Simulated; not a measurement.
# RbLuSe2: optics and band edges

Aim: levels on a fine mesh, and what follows from them: optical spectra of independent particles, band edges or the Fermi surface. Runs: cell and atoms relaxed (PAW); reference run (PAW); unstrained (PAW); all lengths changed by -0.5 % (PAW); all lengths changed by +0.5 % (PAW); z strained by -0.5 %, x and y held (PAW); z strained by +0.5 %, x and y held (PAW); equal xy, yz and zx engineering shears of -0.5 % (PAW); equal xy, yz and zx engineering shears of +0.5 % (PAW).

Program: an electronic-structure code. Level of theory: DFT PBEsol, frozen-core PAW, scalar-relativistic unless said. These are calculated values, not measurements.

### Step 1. The system as given

It takes space group R-3m (No. 166, trigonal). Conventional cell: a = 4.129 Å, b = 4.129 Å, c = 23.614 Å, α = 90.00°, β = 90.00°, γ = 120.00°. Rb (site symmetry -3m) has 6 Se at 3.38 Å in its first shell of neighbours. Around Lu (site symmetry -3m) lie 6 Se at 2.84 Å. Se (site symmetry 3m) is surrounded by 3 Lu at 2.84 Å and 3 Rb at 3.38 Å.

As a file:

```
Rb Lu Se
1.0
     2.06470    1.19206    7.87133
    -2.06470    1.19206    7.87133
     0.00000   -2.38411    7.87133
Rb Lu Se
1 1 2
Cartesian
  0.0000 0.0000 0.0000
  0.0000 0.0000 11.8070
  0.0000 0.0000 5.4735
  0.0000 0.0000 18.1405
```

Cartesian axes are those of the input's lattice vectors. The structure goes back to a database entry.

### Step 2. Cell and atoms relaxed, PAW

input.yaml

```yaml
crystal:
  lattice:
    - [2.0647, 1.1920551008, 7.8713333333]
    - [-2.0647, 1.1920551008, 7.8713333333]
    - [0.0, -2.38411020159, 7.8713333333]
  atoms:
    - { symbol: Rb, position: [0.0, 0.0, 0.0] }
    - { symbol: Lu, position: [0.5, 0.5, 0.5] }
    - { symbol: Se, position: [0.23179, 0.23179, 0.23179] }
    - { symbol: Se, position: [0.76821, 0.76821, 0.76821] }
kpoints:
  mp_grid: { grid: [8, 8, 8] }
scf:
  occupations: { method: fermi_dirac, width: 0.05 }
hamiltonian:
  xc: pbesol
  pseudopotentials: { kind: paw }
relax:
  f_tol: 0.002
  max_steps: 80
  cell: {}
output:
  forces: true
  stress: true
```

Run with:

```console
dft run input.yaml --threads 2 --pin off --max-ram 6144MiB --backend cpu --events-out ev --progress --plain --runs-dir out
```

The log of the run, shortened:

```text
[...]
Pseudopotentials: kind: paw
Pseudopotential: Rb, paw, valence charge 9, recommended cutoff 420 eV (normal), Rb.paw
Pseudopotential: Lu, paw, valence charge 25, recommended cutoff 420 eV (normal), Lu.paw
Pseudopotential: Se, paw, valence charge 16, recommended cutoff 420 eV (normal), Se.paw
Functional definition: PBEsol
[...]
Crystal: 4 atoms, lattice volume = 116.239 Å³
Basis set: ecut = 420 eV, 2253 PW (Γ), FFT grids on a1−a3, a2−a3, a3, exchange–correlation on 60×60×120 points (8 copies of the dense FFT grid, shifted against one another)
Bands: 40, of which v1, the nominal top of the filled ones, is band 33 counted from 1 (32 counted from 0)
Symmetry: 12 space group operations
[...]
SCF iter   1: F=—  HF=-28683.631246 eV  |F-HF|=—  |Δ(HF+E_count)|=         —  Δρ=2.75e-3  dr2=1.67e-2  ethr=1.77e-3  ⟨swp⟩=7.9  Hψ=11844  notcnv=0  defer=14
[...]
relax step   1: F+E_penalty+E_count = -28683.62399515 eV  Δ(F+E_penalty+E_count) = +0.000e0 eV  max|allowed force component| = 1.649e-1 eV/Å  Δτ_max = 0.0000 Å  P = -1.115 GPa  Ω = 116.239 Å³  (8 SCF iters, dr2 threshold 1.00e-7 eV, accepted)
[...]
relax step   2: F+E_penalty+E_count = -28683.62643804 eV  Δ(F+E_penalty+E_count) = -2.443e-3 eV  max|allowed force component| = 2.525e-1 eV/Å  Δτ_max = 0.0356 Å  P = +0.690 GPa  Ω = 113.123 Å³  energy of the carried Pulay correction = +3.705e-4 eV  (8 SCF iters, dr2 threshold 4.00e-7 eV, accepted)
[...]
SCF iter   1: F=—  HF=-28683.637833 eV  |F-HF|=—  |Δ(HF+E_count)|=         —  Δρ=2.88e-3  dr2=8.28e-3  ethr=1.31e-5  ⟨swp⟩=2.6  Hψ=13812  notcnv=0
[...]
```

### Step 3. More of the same log: cell and atoms relaxed by PAW

Output, continued:

```text
SCF iter   2: F=—  HF=-28683.635108 eV  |F-HF|=—  |Δ(HF+E_count)|=   2.73e-3  Δρ=1.37e-3  dr2=1.63e-3  ethr=1.25e-5  ⟨swp⟩=2.0  Hψ=3192  notcnv=0
SCF iter   3: F=—  HF=-28683.634701 eV  |F-HF|=—  |Δ(HF+E_count)|=   4.06e-4  Δρ=2.54e-4  dr2=7.73e-5  ethr=2.48e-6  ⟨swp⟩=2.2  Hψ=5112  notcnv=0
SCF iter   4: F=—  HF=-28683.634739 eV  |F-HF|=—  |Δ(HF+E_count)|=   3.77e-5  Δρ=1.38e-4  dr2=2.20e-5  ethr=1.17e-7  ⟨swp⟩=3.0  Hψ=6152  notcnv=0
SCF iter   5: F=—  HF=-28683.634716 eV  |F-HF|=—  |Δ(HF+E_count)|=   2.32e-5  Δρ=7.38e-5  dr2=8.75e-6  ethr=3.34e-8  ⟨swp⟩=3.0  Hψ=5272  notcnv=0
SCF iter   6: F=—  HF=-28683.634713 eV  |F-HF|=—  |Δ(HF+E_count)|=   3.10e-6  Δρ=1.74e-5  dr2=6.20e-7  ethr=1.33e-8  ⟨swp⟩=2.2  Hψ=4915  notcnv=0
SCF iter   7: F=-28683.634713 eV  HF=-28683.634713 eV  |F-HF|=5.96e-8  |Δ(HF+E_count)|=   6.39e-8  Δρ=6.43e-6  dr2=7.09e-8  ethr=6.06e-10  ⟨swp⟩=6.0  Hψ=13439  notcnv=0
SCF 3 converged in 7 iterations: F = -28683.634713 eV  dr2 = 7.09e-8
relax step   3: F+E_penalty+E_count = -28683.63471255 eV  Δ(F+E_penalty+E_count) = -8.275e-3 eV  max|allowed force component| = 1.798e-2 eV/Å  Δτ_max = 0.0298 Å  P = +0.016 GPa  Ω = 113.647 Å³  energy of the carried Pulay correction = +3.075e-4 eV  (7 SCF iters, dr2 threshold 4.00e-7 eV, accepted)
Crystal: 4 atoms, lattice volume = 113.764 Å³
iter 1 solved again at ethr=1.78e-7 eV; its pass at ethr=3.10e-3 eV (dr2=1.18e-4 eV) is discarded
SCF iter   1: F=—  HF=-28683.634807 eV  |F-HF|=—  |Δ(HF+E_count)|=         —  Δρ=2.76e-4  dr2=1.11e-4  ethr=1.78e-7  ⟨swp⟩=3.6  Hψ=14493  notcnv=0
preconditioner: auto → Resta (q_TF=auto, 2.492 Å⁻¹)  ε∞=5.5  [insulator: Δε(μ)=1.760 eV  Ē_g=9.894 eV  σ=0.050 eV  W_gap=1.00  n_scr=30 (ndim 8)  ℏωp=20.9 eV  f_vac=0.085  D(μ)=0.00/eV (n_scr^D=0)  ε∞_Penn≈5.5]
SCF iter   2: F=—  HF=-28683.634776 eV  |F-HF|=—  |Δ(HF+E_count)|=   3.08e-5  Δρ=1.25e-4  dr2=1.55e-5  ethr=1.68e-7  ⟨swp⟩=2.0  Hψ=2981  notcnv=0
SCF iter   3: F=—  HF=-28683.634771 eV  |F-HF|=—  |Δ(HF+E_count)|=   4.99e-6  Δρ=2.64e-5  dr2=7.08e-7  ethr=2.34e-8  ⟨swp⟩=2.1  Hψ=4746  notcnv=0
SCF iter   4: F=—  HF=-28683.634771 eV  |F-HF|=—  |Δ(HF+E_count)|=   8.13e-7  Δρ=1.83e-5  dr2=3.53e-7  ethr=1.07e-9  ⟨swp⟩=3.0  Hψ=6342  notcnv=0
SCF iter   5: F=—  HF=-28683.634771 eV  |F-HF|=—  |Δ(HF+E_count)|=   2.43e-7  Δρ=5.27e-6  dr2=3.15e-8  ethr=5.35e-10  ⟨swp⟩=2.9  Hψ=5379  notcnv=0
SCF iter   6: F=-28683.634771 eV  HF=-28683.634771 eV  |F-HF|=2.91e-10  |Δ(HF+E_count)|=   2.99e-9  Δρ=1.58e-6  dr2=4.91e-9  ethr=3.06e-11  ⟨swp⟩=6.1  Hψ=13486  notcnv=0
SCF 4 converged in 6 iterations: F = -28683.634771 eV  dr2 = 4.91e-9
relax step   4: F+E_penalty+E_count = -28683.63477079 eV  Δ(F+E_penalty+E_count) = -5.824e-5 eV  max|allowed force component| = 4.012e-4 eV/Å  Δτ_max = 0.0027 Å  P = +0.005 GPa  Ω = 113.764 Å³  energy of the carried Pulay correction = +2.935e-4 eV  (6 SCF iters, dr2 threshold 2.02e-8 eV, accepted)
Initial wavefunctions: pseudopotential atomic-orbital guess (no wavefunctions were taken with the density)
iter 1 solved again at ethr=3.75e-8 eV; its pass at ethr=3.10e-3 eV (dr2=2.47e-5 eV) is discarded
SCF iter   1: F=—  HF=-28683.634487 eV  |F-HF|=—  |Δ(HF+E_count)|=         —  Δρ=1.52e-5  dr2=4.37e-8  ethr=3.75e-8  ⟨swp⟩=5.8  Hψ=24132  notcnv=0
preconditioner: auto → Resta (q_TF=auto, 2.492 Å⁻¹)  ε∞=5.5  [insulator: Δε(μ)=1.759 eV  Ē_g=9.895 eV  σ=0.050 eV  W_gap=1.00  n_scr=30 (ndim 8)  ℏωp=20.9 eV  f_vac=0.085  D(μ)=0.00/eV (n_scr^D=0)  ε∞_Penn≈5.5]
SCF iter   2: F=—  HF=-28683.634484 eV  |F-HF|=—  |Δ(HF+E_count)|=   2.93e-6  Δρ=1.16e-5  dr2=7.34e-8  ethr=6.62e-11  ⟨swp⟩=3.7  Hψ=7380  notcnv=0
SCF iter   3: F=—  HF=-28683.634484 eV  |F-HF|=—  |Δ(HF+E_count)|=   1.10e-8  Δρ=5.40e-6  dr2=8.86e-9  ethr=6.62e-11  ⟨swp⟩=3.0  Hψ=5268  notcnv=0
SCF iter   4: F=—  HF=-28683.634484 eV  |F-HF|=—  |Δ(HF+E_count)|=   1.92e-9  Δρ=2.67e-6  dr2=2.42e-9  ethr=1.34e-11  ⟨swp⟩=2.6  Hψ=5136  notcnv=0
SCF iter   5: F=—  HF=-28683.634484 eV  |F-HF|=—  |Δ(HF+E_count)|=  7.35e-10  Δρ=7.65e-7  dr2=2.86e-10  ethr=3.66e-12  ⟨swp⟩=2.0  Hψ=4732  notcnv=0
SCF iter   6: F=-28683.634484 eV  HF=-28683.634484 eV  |F-HF|=1.82e-11  |Δ(HF+E_count)|=  2.00e-10  Δρ=1.62e-7  dr2=2.48e-11  ethr=1.00e-12  ⟨swp⟩=5.6  Hψ=16290  notcnv=0
SCF 5 converged in 6 iterations: F = -28683.634484 eV  dr2 = 2.48e-11
relax step   5: F+E_penalty+E_count = -28683.63448415 eV  Δ(F+E_penalty+E_count) = +2.866e-4 eV  max|allowed force component| = 3.163e-4 eV/Å  Δτ_max = 0.0000 Å  P = +0.004 GPa  Ω = 113.764 Å³  stress off target by 1.18e-2 GPa  SCF on the basis re-selected at this cell (its energy is not comparable with the rows above)  (6 SCF iters)
basis re-selected at this cell: Δ(F+E_penalty+E_count) = +2.866e-4 eV, ΔP = -0.001 GPa vs the last step (what re-selecting the basis moved, of the pressure what is left beyond the Pulay correction that the steps carried, after the strain that the cell walked since its last selection, with what the two solves' SCF thresholds leave and, on support functions, any second-order correction that the steps lacked; it is no measure of the basis error at this ecutwfc). This SCF's stress stands 1.18e-2 GPa from its target on what of the cell is left free (relax.cell.stress_tol is 5.00e-2 GPa) and its largest allowed force component is 3.16e-4 eV/Å (relax.f_tol is 2.00e-3 eV/Å): within both
SCF converged after 6 iterations
Free energy (F): -28683.634484 eV
Harris-Foulkes:  -28683.634484 eV  (|F-HF|=1.82e-11)
Internal energy: -28683.634484 eV  (E = F + TS)
E sigma→0 (E₀):  -28683.634484 eV
Fermi energy:    9.045456 eV
--- Per-component energies (eV) ---
  E_band       = -895.680647
  E_kinetic    = 851.950099
  E_local      = -15175.616908  (includes V_loc(G=0)·N_el)
  E_nonlocal   = -430.295674
  E_hartree    = 6850.897941
  E_xc         = -555.191836
  E_vxc        = -593.667808  (∫ρ·V_xc dr)
  E_paw        = -13558.777230  (= ΣΔE_a)
  E_vpaw       = 750.154558  (= ΣTr[D̂ρ^β])
  E_aug_tail   = -0.001175  (compensation charges beyond the density's cutoff)
  E_ewald      = -6669.932441
  E_core_change = 3.332739  (= ΣΔE_core)
  E_smearing   = -0.000000  (= −TS)
  E_closure    = 0.000000  (closes the sum)
  Σ components = -28683.634484   (vs F -28683.634484, Δ=0.00e0)
--- Forces (eV/Å), atoms counted from 1 ---
  atom   1  Rb    -0.00000000     0.00000000     0.00000000
  atom   2  Lu     0.00000000     0.00000000     0.00000000
  atom   3  Se     0.00000000    -0.00000000    -0.00031633
  atom   4  Se     0.00000000     0.00000000     0.00031633
  max |Σ_I F_I| component: 2.89e-19 eV/Å
--- Stress (GPa, compression-positive) ---
        0.000164      -0.000000       0.000000
        0.000000       0.000164       0.000000
        0.000000       0.000000       0.011755
  P = ⅓ Tr σ = 0.0040 GPa (0.040 kbar)
--- Relaxed structure (4 steps of the walk, 4 accepted, 1 SCFs on fresh bases) ---
  F+E_penalty+E_count = -28683.63448415 eV   max|allowed force component| = 3.163e-4 eV/Å   (the final SCF, on the basis selected at the relaxed cell)
  cell:  # Å, volume = 113.7638 Å³
    - [2.046068970949646, 1.1812984711599799, 7.844636288085029]
    - [-2.046068970949646, 1.1812984711599799, 7.844636288085029]
    - [-6.409152550636256e-34, -2.3625969423149753, 7.84463628808578]
  atoms:
    - { symbol: Rb, position: [-4.132217986111646e-20, -4.1322179861116516e-20, -4.1322179861203057e-20] }
    - { symbol: Lu, position: [0.5, 0.5, 0.49999999999999994] }
    - { symbol: Se, position: [0.23143151794035982, 0.23143151794035982, 0.23143151794035974] }
    - { symbol: Se, position: [0.7685684820596401, 0.7685684820596401, 0.7685684820596398] }
```

It took 20 s on 2 threads of Intel Xeon 6975P-C (Granite Rapids), shared host; peak memory 0.63 GiB.

Relaxation path:

| step | energy from step 1 (eV/cell) | largest force component (eV/Å) | pressure (GPa) | volume (Å³) |
| --- | --- | --- | --- | --- |
| 1 | 0.0000 | 0.1649 | -1.11 | 116.24 |
| 2 | -0.0024 | 0.2525 | 0.69 | 113.12 |
| 3 | -0.0107 | 0.0180 | 0.02 | 113.65 |
| 4 | -0.0108 | 0.0004 | 0.00 | 113.76 |
| 5 | -0.0105 | 0.0003 | 0.00 | 113.76 |

Step 1 is the start. Step 5 repeats the geometry before on a plane-wave basis chosen anew for that cell, so the energy can jump there without any move; the table keeps such jumps.

| input's cell | before | after | change |
| --- | --- | --- | --- |
| a (Å) | 8.224 | 8.193 | -0.4 % |
| b (Å) | 8.224 | 8.193 | -0.4 % |
| c (Å) | 8.224 | 8.193 | -0.4 % |
| α (°) | 29.08 | 28.92 | -0.15° |
| β (°) | 29.08 | 28.92 | -0.15° |
| γ (°) | 29.08 | 28.92 | -0.15° |
| volume (Å³/atom) | 29.06 | 28.44 | -2.1 % |

The largest move, 0.01 Å, apart from the change of the cell, is shared by several atoms, Se3 among them.

[end of part 1 of 3]
